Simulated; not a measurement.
# ZrTi: a tetragonal deformation path

Aim: for ZrTi, look for other minima along a tetragonal path.

Method: DFT PBEsol, scalar-relativistic, plane waves, PAW.

### Step 1. The system as given

It takes space group P4/mmm (No. 123, tetragonal). The conventional cell has a = 3.112 Å, b = 3.112 Å, c = 4.198 Å, α = 90.00°, β = 90.00°, γ = 90.00°. Around Zr (site symmetry 4/mmm) lie 8 Ti at 3.04 Å and 4 Zr at 3.11 Å. Around Ti (site symmetry 4/mmm) lie 8 Zr at 3.04 Å and 4 Ti at 3.11 Å.

As a file:

```
Zr Ti
1.0
     3.11193    0.00000    0.00000
     0.00000    3.11193    0.00000
     0.00000    0.00000    4.19777
Zr Ti
1 1
Cartesian
  1.5560 1.5560 2.0989
  0.0000 0.0000 0.0000
```

Source of the structure: the Materials Project (structure only). Such an entry need not be the stable form.

### Step 2. Probe: one point on a coarse mesh

The input, input.yaml:

```yaml
crystal:
  lattice:
    - [3.111935, 0.0, 0.0]
    - [0.0, 3.111935, 0.0]
    - [0.0, 0.0, 4.197765]
  atoms:
    - { symbol: Zr, position: [0.5, 0.5, 0.5] }
    - { symbol: Ti, position: [0.0, 0.0, 0.0] }
basis:
  ecutwfc: 420
kpoints:
  mp_grid: { grid: [6, 6, 4] }
hamiltonian:
  xc: pbesol
scf:
  occupations: { method: gaussian, width: 0.1 }
output:
  forces: true
  stress: true
  eigenvalues: true
```

Standard output, cut to the lines that bear on the results:

```text
Warning: RAYON_NUM_THREADS=1 ignored (pool sized by the plan → 1); use --threads N
[...]
Pseudopotentials: kind: paw
Pseudopotential: Zr, paw, valence charge 12, recommended cutoff 420 eV (normal), Zr.paw
Pseudopotential: Ti, paw, valence charge 12, recommended cutoff 420 eV (normal), Ti.paw
Functional definition: PBEsol
[...]
Crystal: 2 atoms, lattice volume = 40.652 Å³
Basis set: ecut = 420 eV, 799 PW (Γ), exchange–correlation on 48×48×60 points (8 copies of the dense FFT grid, shifted against one another)
Bands: 16, of which v1, the nominal top of the filled ones, is band 12 counted from 1 (11 counted from 0)
Symmetry: 16 space group operations
Space group: P4/mmm (ITA 123), of the structure as read, at distance tolerance 3.4e-5 Å
k-points: 30 of 144
[...]
SCF iter   1: F=—  HF=-6602.368074 eV  |F-HF|=—  |Δ(HF+E_count)|=         —  Δρ=6.92e-3  dr2=1.86e-2  ethr=1.77e-3  ⟨swp⟩=4.5  Hψ=1968  notcnv=0
[...]
SCF iter   6: F=-6602.363634 eV  HF=-6602.363634 eV  |F-HF|=2.11e-9  |Δ(HF+E_count)|=   1.28e-7  Δρ=8.56e-6  dr2=2.15e-8  ethr=4.17e-10  ⟨swp⟩=5.2  Hψ=2129  notcnv=0
[...]
SCF converged after 6 iterations
Free energy (F): -6602.363634 eV
[...]
E sigma→0 (E₀):  -6602.355740 eV
Entropy (-TS):   -0.015787 eV (-7.894 meV/atom)
Fermi energy:    13.483987 eV
[...]
--- Forces (eV/Å), atoms counted from 1 ---
  atom   1  Zr     0.00000000     0.00000000     0.00000000
  atom   2  Ti    -0.00000000     0.00000000     0.00000000
[...]
--- Stress (GPa, compression-positive) ---
       -4.878406       0.000000       0.000000
        0.000000      -4.878406       0.000000
        0.000000       0.000000      -3.307677
  P = ⅓ Tr σ = -4.3548 GPa (-43.548 kbar)
--- Band table (eV; the first three rows and the last of 30) ---
  k-point 0: bands = ["-43.1154", "-34.8013", "-19.4934", "-19.3748", "-19.3748", "-12.8620", "-12.5519", "-12.5519", "7.7085", "10.7122", "11.4214", "14.2003", "14.2003", "14.6165", "15.6382", "16.4205"]
[...]
```

It took 1.5 s on 1 thread of an Arm CPU, shared host; peak memory 0.29 GiB.

The cell is taken as given, not relaxed at this level.

### Step 3. The reference: the undisturbed cell on the scan's mesh

input.yaml, as its differences from that of step 2:

```diff
@@ -11,3 +11,3 @@
 kpoints:
-  mp_grid: { grid: [6, 6, 4] }
+  mp_grid: { grid: [18, 18, 12] }
 hamiltonian:
@@ -15,3 +15,3 @@
 scf:
-  occupations: { method: gaussian, width: 0.1 }
+  occupations: { method: gaussian, width: 0.15 }
 output:
```

Standard output, cut to the lines that bear on the results:

```text
Warning: RAYON_NUM_THREADS=1 ignored (pool sized by the plan → 1); use --threads N
[...]
[... 4 set-up lines as earlier in the session ...]
[...]
Crystal: 2 atoms, lattice volume = 40.652 Å³
Basis set: ecut = 420 eV, 799 PW (Γ), exchange–correlation on 48×48×60 points (8 copies of the dense FFT grid, shifted against one another)
Bands: 16, of which v1, the nominal top of the filled ones, is band 12 counted from 1 (11 counted from 0)
[... 2 set-up lines as earlier in the session ...]
k-points: 385 of 3888
[...]
SCF iter   1: F=—  HF=-6602.368138 eV  |F-HF|=—  |Δ(HF+E_count)|=         —  Δρ=6.83e-3  dr2=1.82e-2  ethr=1.77e-3  ⟨swp⟩=4.4  Hψ=24780  notcnv=0
[...]
SCF iter   6: F=-6602.364455 eV  HF=-6602.364455 eV  |F-HF|=9.16e-9  |Δ(HF+E_count)|=   1.22e-8  Δρ=8.14e-6  dr2=7.79e-9  ethr=4.17e-10  ⟨swp⟩=5.0  Hψ=25498  notcnv=0
[...]
SCF converged after 6 iterations
Free energy (F): -6602.364455 eV
[...]
E sigma→0 (E₀):  -6602.344645 eV
Entropy (-TS):   -0.039619 eV (-19.809 meV/atom)
Fermi energy:    13.479847 eV
[...]
--- Forces (eV/Å), atoms counted from 1 ---
  atom   1  Zr    -0.00000000    -0.00000000     0.00000000
  atom   2  Ti    -0.00000000     0.00000000     0.00000000
[...]
--- Stress (GPa, compression-positive) ---
       -4.176612       0.000000       0.000000
        0.000000      -4.176612       0.000000
        0.000000       0.000000      -3.887623
  P = ⅓ Tr σ = -4.0803 GPa (-40.803 kbar)
--- Band table (eV; the first three rows and the last of 385) ---
  k-point 0: bands = ["-43.1082", "-34.7967", "-19.4981", "-19.3626", "-19.3626", "-12.8650", "-12.5437", "-12.5437", "7.7083", "10.7104", "11.4290", "14.2016", "14.2016", "14.6265", "15.6479", "16.4195"]
[...]
```

It took 13 s on 1 thread of an Arm CPU, shared host; peak memory 0.49 GiB.

The reference gives a free energy of -6602.3645 eV, pressure -4.08 GPa, largest force 0.000 eV/Å and gap on the mesh none (metal).

### Step 4. The scan: a tetragonal deformation path

At fixed volume and fractional coordinates, lengths along (0.000, 0.000, 1.000) are scaled against those across it; ρ is that ratio over its starting value.

### Step 5. At ρ = 0.850

input.yaml, as its differences from that of step 3:

```diff
@@ -2,5 +2,5 @@
   lattice:
-    - [3.111935, 0.0, 0.0]
-    - [0.0, 3.111935, 0.0]
-    - [0.0, 0.0, 4.197765]
+    - [3.2851676831, 0.0, 0.0]
+    - [0.0, 3.2851676831, 0.0]
+    - [0.0, 0.0, 3.7667263716]
   atoms:
```

Standard output, cut to the lines that bear on the results:

```text
Warning: RAYON_NUM_THREADS=1 ignored (pool sized by the plan → 1); use --threads N
[...]
[... 4 set-up lines as earlier in the session ...]
[...]
Crystal: 2 atoms, lattice volume = 40.652 Å³
Basis set: ecut = 420 eV, 813 PW (Γ), exchange–correlation on 48×48×54 points (8 copies of the dense FFT grid, shifted against one another)
Bands: 16, of which v1, the nominal top of the filled ones, is band 12 counted from 1 (11 counted from 0)
[... 2 set-up lines as earlier in the session ...]
k-points: 385 of 3888
[...]
SCF iter   1: F=—  HF=-6602.328337 eV  |F-HF|=—  |Δ(HF+E_count)|=         —  Δρ=6.15e-3  dr2=1.56e-2  ethr=1.77e-3  ⟨swp⟩=4.4  Hψ=25607  notcnv=0
[...]
the search or the solves at the SCF's close seem to have found levels that the self-consistency loop had missed (the run counts 2). By its estimate they hold under 1e-12 electrons; where the run keeps them, the occupations were computed again with them
[...]
SCF converged after 6 iterations
Free energy (F): -6602.325612 eV
[...]
E sigma→0 (E₀):  -6602.299576 eV
Entropy (-TS):   -0.052070 eV (-26.035 meV/atom)
Fermi energy:    13.410391 eV
[...]
--- Forces (eV/Å), atoms counted from 1 ---
  atom   1  Zr     0.00000000    -0.00000000    -0.00000000
  atom   2  Ti    -0.00000000     0.00000000     0.00000000
[...]
--- Stress (GPa, compression-positive) ---
       -5.189395       0.000000       0.000000
        0.000000      -5.189395      -0.000000
        0.000000      -0.000000      -4.110013
  P = ⅓ Tr σ = -4.8296 GPa (-48.296 kbar)
--- Band table (eV; the first three rows and the last of 385) ---
  k-point 0: bands = ["-43.0183", "-34.7749", "-19.4080", "-19.3273", "-19.3273", "-12.8080", "-12.6559", "-12.6559", "7.7092", "10.8386", "11.1910", "14.0903", "14.0903", "14.9789", "15.6039", "16.7401"]
[...]
```

Run time: 17 s. Hardware: 1 thread of an Arm CPU, shared host; peak memory 0.49 GiB.

### Step 6. At ρ = 1.200

input.yaml, as its differences from that of step 5:

```diff
@@ -2,5 +2,5 @@
   lattice:
-    - [3.2851676831, 0.0, 0.0]
-    - [0.0, 3.2851676831, 0.0]
-    - [0.0, 0.0, 3.7667263716]
+    - [2.9284429545, 0.0, 0.0]
+    - [0.0, 2.9284429545, 0.0]
+    - [0.0, 0.0, 4.7402977269]
   atoms:
```

Standard output, cut to the lines that bear on the results:

```text
[...]
SCF converged after 7 iterations
Free energy (F): -6602.287035 eV
[...]
E sigma→0 (E₀):  -6602.265427 eV
Entropy (-TS):   -0.043216 eV (-21.608 meV/atom)
Fermi energy:    13.413763 eV
[...]
--- Forces (eV/Å), atoms counted from 1 ---
  atom   1  Zr     0.00000000    -0.00000000     0.00000000
  atom   2  Ti     0.00000000     0.00000000     0.00000000
[...]
--- Stress (GPa, compression-positive) ---
       -2.368792       0.000000       0.000000
        0.000000      -2.368792       0.000000
        0.000000       0.000000      -7.623997
  P = ⅓ Tr σ = -4.1205 GPa (-41.205 kbar)
--- Band table (eV; the first three rows and the last of 385) ---
  k-point 0: bands = ["-43.1628", "-34.8684", "-19.5232", "-19.3377", "-19.3377", "-12.9046", "-12.3917", "-12.3917", "7.7198", "10.6340", "11.5942", "13.5830", "14.7576", "14.7576", "15.0517", "15.2802"]
[...]
```

Wall time 12 s (1 thread of an Arm CPU, shared host); peak memory 0.49 GiB.

### Step 7. At ρ = 0.920

input.yaml, as its differences from that of step 6:

```diff
@@ -2,5 +2,5 @@
   lattice:
-    - [2.9284429545, 0.0, 0.0]
-    - [0.0, 2.9284429545, 0.0]
-    - [0.0, 0.0, 4.7402977269]
+    - [3.1996409131, 0.0, 0.0]
+    - [0.0, 3.1996409131, 0.0]
+    - [0.0, 0.0, 3.9707877531]
   atoms:
```

Standard output, cut to the lines that bear on the results:

```text
[...]
SCF converged after 6 iterations
Free energy (F): -6602.346403 eV
[...]
E sigma→0 (E₀):  -6602.323092 eV
Entropy (-TS):   -0.046622 eV (-23.311 meV/atom)
Fermi energy:    13.449718 eV
[...]
--- Forces (eV/Å), atoms counted from 1 ---
  atom   1  Zr     0.00000000     0.00000000     0.00000000
  atom   2  Ti    -0.00000000     0.00000000     0.00000000
[...]
--- Stress (GPa, compression-positive) ---
       -4.947980       0.000000       0.000000
        0.000000      -4.947980       0.000000
        0.000000       0.000000      -3.099655
  P = ⅓ Tr σ = -4.3319 GPa (-43.319 kbar)
--- Band table (eV; the first three rows and the last of 385) ---
  k-point 0: bands = ["-43.0697", "-34.7882", "-19.4628", "-19.3536", "-19.3536", "-12.8451", "-12.6103", "-12.6103", "7.7087", "10.7632", "11.3068", "14.0893", "14.0893", "15.1263", "15.3216", "16.6848"]
[...]
```

Wall time 13 s (1 thread of an Arm CPU, shared host); peak memory 0.49 GiB.

### Step 8. Point ρ = 1.100

input.yaml, as its differences from that of step 7:

```diff
@@ -2,5 +2,5 @@
   lattice:
-    - [3.1996409131, 0.0, 0.0]
-    - [0.0, 3.1996409131, 0.0]
-    - [0.0, 0.0, 3.9707877531]
+    - [3.0146226333, 0.0, 0.0]
+    - [0.0, 3.0146226333, 0.0]
+    - [0.0, 0.0, 4.4731477734]
   atoms:
```

Standard output, cut to the lines that bear on the results:

```text
[...]
SCF converged after 7 iterations
Free energy (F): -6602.344937 eV
[...]
E sigma→0 (E₀):  -6602.324946 eV
Entropy (-TS):   -0.039982 eV (-19.991 meV/atom)
Fermi energy:    13.473847 eV
[...]
--- Forces (eV/Å), atoms counted from 1 ---
  atom   1  Zr     0.00000000    -0.00000000    -0.00000000
  atom   2  Ti    -0.00000000     0.00000000     0.00000000
[...]
--- Stress (GPa, compression-positive) ---
       -3.104639       0.000000       0.000000
        0.000000      -3.104639      -0.000000
        0.000000      -0.000000      -5.808241
  P = ⅓ Tr σ = -4.0058 GPa (-40.058 kbar)
--- Band table (eV; the first three rows and the last of 385) ---
  k-point 0: bands = ["-43.1382", "-34.8203", "-19.5145", "-19.3552", "-19.3552", "-12.8820", "-12.4619", "-12.4619", "7.7108", "10.6712", "11.5436", "14.0690", "14.4508", "14.4508", "15.8778", "15.8978"]
[...]
```

Wall time 17 s (1 thread of an Arm CPU, shared host); peak memory 0.5 GiB.

### Step 9. ρ = 0.960

input.yaml, as its differences from that of step 8:

```diff
@@ -2,5 +2,5 @@
   lattice:
-    - [3.0146226333, 0.0, 0.0]
-    - [0.0, 3.0146226333, 0.0]
-    - [0.0, 0.0, 4.4731477734]
+    - [3.1545695445, 0.0, 0.0]
+    - [0.0, 3.1545695445, 0.0]
+    - [0.0, 0.0, 4.0850647456]
   atoms:
```

Standard output, cut to the lines that bear on the results:

```text
Warning: RAYON_NUM_THREADS=1 ignored (pool sized by the plan → 1); use --threads N
[...]
[... 4 set-up lines as earlier in the session ...]
[...]
Crystal: 2 atoms, lattice volume = 40.652 Å³
Basis set: ecut = 420 eV, 805 PW (Γ), exchange–correlation on 48×48×60 points (8 copies of the dense FFT grid, shifted against one another)
Bands: 16, of which v1, the nominal top of the filled ones, is band 12 counted from 1 (11 counted from 0)
[... 2 set-up lines as earlier in the session ...]
k-points: 385 of 3888
[...]
SCF iter   1: F=—  HF=-6602.362511 eV  |F-HF|=—  |Δ(HF+E_count)|=         —  Δρ=7.20e-3  dr2=2.22e-2  ethr=1.77e-3  ⟨swp⟩=4.4  Hψ=24895  notcnv=0
[...]
SCF iter   6: F=-6602.358495 eV  HF=-6602.358495 eV  |F-HF|=6.25e-9  |Δ(HF+E_count)|=   1.12e-7  Δρ=8.04e-6  dr2=9.77e-9  ethr=4.17e-10  ⟨swp⟩=5.0  Hψ=26717  notcnv=0
[...]
SCF converged after 6 iterations
Free energy (F): -6602.358495 eV
[...]
E sigma→0 (E₀):  -6602.337361 eV
Entropy (-TS):   -0.042268 eV (-21.134 meV/atom)
Fermi energy:    13.466546 eV
[...]
--- Forces (eV/Å), atoms counted from 1 ---
  atom   1  Zr     0.00000000     0.00000000     0.00000000
  atom   2  Ti     0.00000000     0.00000000     0.00000000
[...]
--- Stress (GPa, compression-positive) ---
       -4.635803       0.000000       0.000000
        0.000000      -4.635803       0.000000
        0.000000       0.000000      -3.265927
  P = ⅓ Tr σ = -4.1792 GPa (-41.792 kbar)
--- Band table (eV; the first three rows and the last of 385) ---
  k-point 0: bands = ["-43.0922", "-34.7914", "-19.4843", "-19.3615", "-19.3615", "-12.8556", "-12.5773", "-12.5773", "7.7084", "10.7332", "11.3700", "14.1327", "14.1327", "14.8698", "15.4926", "16.5744"]
[...]
```

It took 13 s on 1 thread of an Arm CPU, shared host; peak memory 0.49 GiB.

### Step 10. ρ = 1.050

input.yaml, as its differences from that of step 9:

```diff
@@ -2,5 +2,5 @@
   lattice:
-    - [3.1545695445, 0.0, 0.0]
-    - [0.0, 3.1545695445, 0.0]
-    - [0.0, 0.0, 4.0850647456]
+    - [3.0617337214, 0.0, 0.0]
+    - [0.0, 3.0617337214, 0.0]
+    - [0.0, 0.0, 4.3365496348]
   atoms:
```

Standard output, cut to the lines that bear on the results:

```text
Warning: RAYON_NUM_THREADS=1 ignored (pool sized by the plan → 1); use --threads N
[...]
[... 4 set-up lines as earlier in the session ...]
[...]
Crystal: 2 atoms, lattice volume = 40.652 Å³
Basis set: ecut = 420 eV, 799 PW (Γ), exchange–correlation on 48×48×60 points (8 copies of the dense FFT grid, shifted against one another)
Bands: 16, of which v1, the nominal top of the filled ones, is band 12 counted from 1 (11 counted from 0)
[... 2 set-up lines as earlier in the session ...]
k-points: 385 of 3888
[...]
SCF iter   1: F=—  HF=-6602.363894 eV  |F-HF|=—  |Δ(HF+E_count)|=         —  Δρ=6.28e-3  dr2=1.38e-2  ethr=1.77e-3  ⟨swp⟩=4.4  Hψ=24763  notcnv=0
[...]
SCF iter   7: F=-6602.360614 eV  HF=-6602.360614 eV  |F-HF|=3.12e-9  |Δ(HF+E_count)|=   2.10e-8  Δρ=2.37e-6  dr2=4.12e-9  ethr=4.17e-10  ⟨swp⟩=4.0  Hψ=18499  notcnv=0
[...]
SCF converged after 7 iterations
Free energy (F): -6602.360614 eV
[...]
E sigma→0 (E₀):  -6602.341210 eV
Entropy (-TS):   -0.038809 eV (-19.405 meV/atom)
Fermi energy:    13.484071 eV
[...]
--- Forces (eV/Å), atoms counted from 1 ---
  atom   1  Zr     0.00000000     0.00000000     0.00000000
  atom   2  Ti    -0.00000000    -0.00000000     0.00000000
[...]
--- Stress (GPa, compression-positive) ---
       -3.599912       0.000000       0.000000
        0.000000      -3.599912       0.000000
        0.000000       0.000000      -4.841533
  P = ⅓ Tr σ = -4.0138 GPa (-40.138 kbar)
--- Band table (eV; the first three rows and the last of 385) ---
  k-point 0: bands = ["-43.1239", "-34.8061", "-19.5084", "-19.3596", "-19.3596", "-12.8740", "-12.5018", "-12.5018", "7.7090", "10.6888", "11.4934", "14.3154", "14.3154", "14.3393", "15.8187", "16.1776"]
[...]
```

It took 13 s on 1 thread of an Arm CPU, shared host; peak memory 0.49 GiB.

### Step 11. Point ρ = 0.800

input.yaml, as its differences from that of step 10:

```diff
@@ -2,5 +2,5 @@
   lattice:
-    - [3.0617337214, 0.0, 0.0]
-    - [0.0, 3.0617337214, 0.0]
-    - [0.0, 0.0, 4.3365496348]
+    - [3.3522303586, 0.0, 0.0]
+    - [0.0, 3.3522303586, 0.0]
+    - [0.0, 0.0, 3.6175242146]
   atoms:
```

Standard output, cut to the lines that bear on the results:

```text
Warning: RAYON_NUM_THREADS=1 ignored (pool sized by the plan → 1); use --threads N
[...]
[... 4 set-up lines as earlier in the session ...]
[...]
Crystal: 2 atoms, lattice volume = 40.652 Å³
Basis set: ecut = 420 eV, 781 PW (Γ), exchange–correlation on 48×48×50 points (8 copies of the dense FFT grid, shifted against one another)
Bands: 16, of which v1, the nominal top of the filled ones, is band 12 counted from 1 (11 counted from 0)
[... 2 set-up lines as earlier in the session ...]
k-points: 385 of 3888
[...]
SCF iter   1: F=—  HF=-6602.319681 eV  |F-HF|=—  |Δ(HF+E_count)|=         —  Δρ=5.25e-3  dr2=1.06e-2  ethr=1.77e-3  ⟨swp⟩=4.5  Hψ=25818  notcnv=0
[...]
the search or the solves at the SCF's close seem to have found levels that the self-consistency loop had missed (the run counts 1). By its estimate they hold under 1e-12 electrons; where the run keeps them, the occupations were computed again with them
[...]
SCF converged after 6 iterations
Free energy (F): -6602.317675 eV
[...]
E sigma→0 (E₀):  -6602.292041 eV
Entropy (-TS):   -0.051268 eV (-25.634 meV/atom)
Fermi energy:    13.383997 eV
[...]
--- Forces (eV/Å), atoms counted from 1 ---
  atom   1  Zr     0.00000000     0.00000000     0.00000000
  atom   2  Ti     0.00000000     0.00000000     0.00000000
[...]
--- Stress (GPa, compression-positive) ---
       -5.402474       0.000000       0.000000
        0.000000      -5.402474       0.000000
        0.000000       0.000000      -4.860001
  P = ⅓ Tr σ = -5.2216 GPa (-52.216 kbar)
--- Band table (eV; the first three rows and the last of 385) ---
  k-point 0: bands = ["-42.9869", "-34.7618", "-19.3643", "-19.3140", "-19.3140", "-12.7660", "-12.6803", "-12.6803", "7.7090", "10.9102", "11.1062", "14.1578", "14.1578", "14.6932", "15.9551", "16.6429"]
[...]
```

Wall time 17 s (1 thread of an Arm CPU, shared host); peak memory 0.48 GiB.

### Step 12. Results of the scan

Collected from the runs (energy zero: the undisturbed cell):

| ρ | ΔE (meV/atom) | pressure (GPa) | space group |
| --- | --- | --- | --- |
| 0.800 | 23.4 | -5.2 | P4/mmm |
| 0.850 | 19.4 | -4.8 | P4/mmm |
| 0.920 | 9.0 | -4.3 | P4/mmm |
| 0.960 | 3.0 | -4.2 | P4/mmm |
| 1.000 | 0.0 | -4.1 | P4/mmm |
| 1.050 | 1.9 | -4.0 | P4/mmm |
| 1.100 | 9.8 | -4.0 | P4/mmm |
| 1.200 | 38.7 | -4.1 | P4/mmm |

### Step 13. What came out

| quantity | value |
| --- | --- |
| highest point | 38.7 meV/atom at ρ = 1.200 |

What this shows: The undisturbed cell stays the lowest of the sampled points. No further minimum shows among the sampled points.
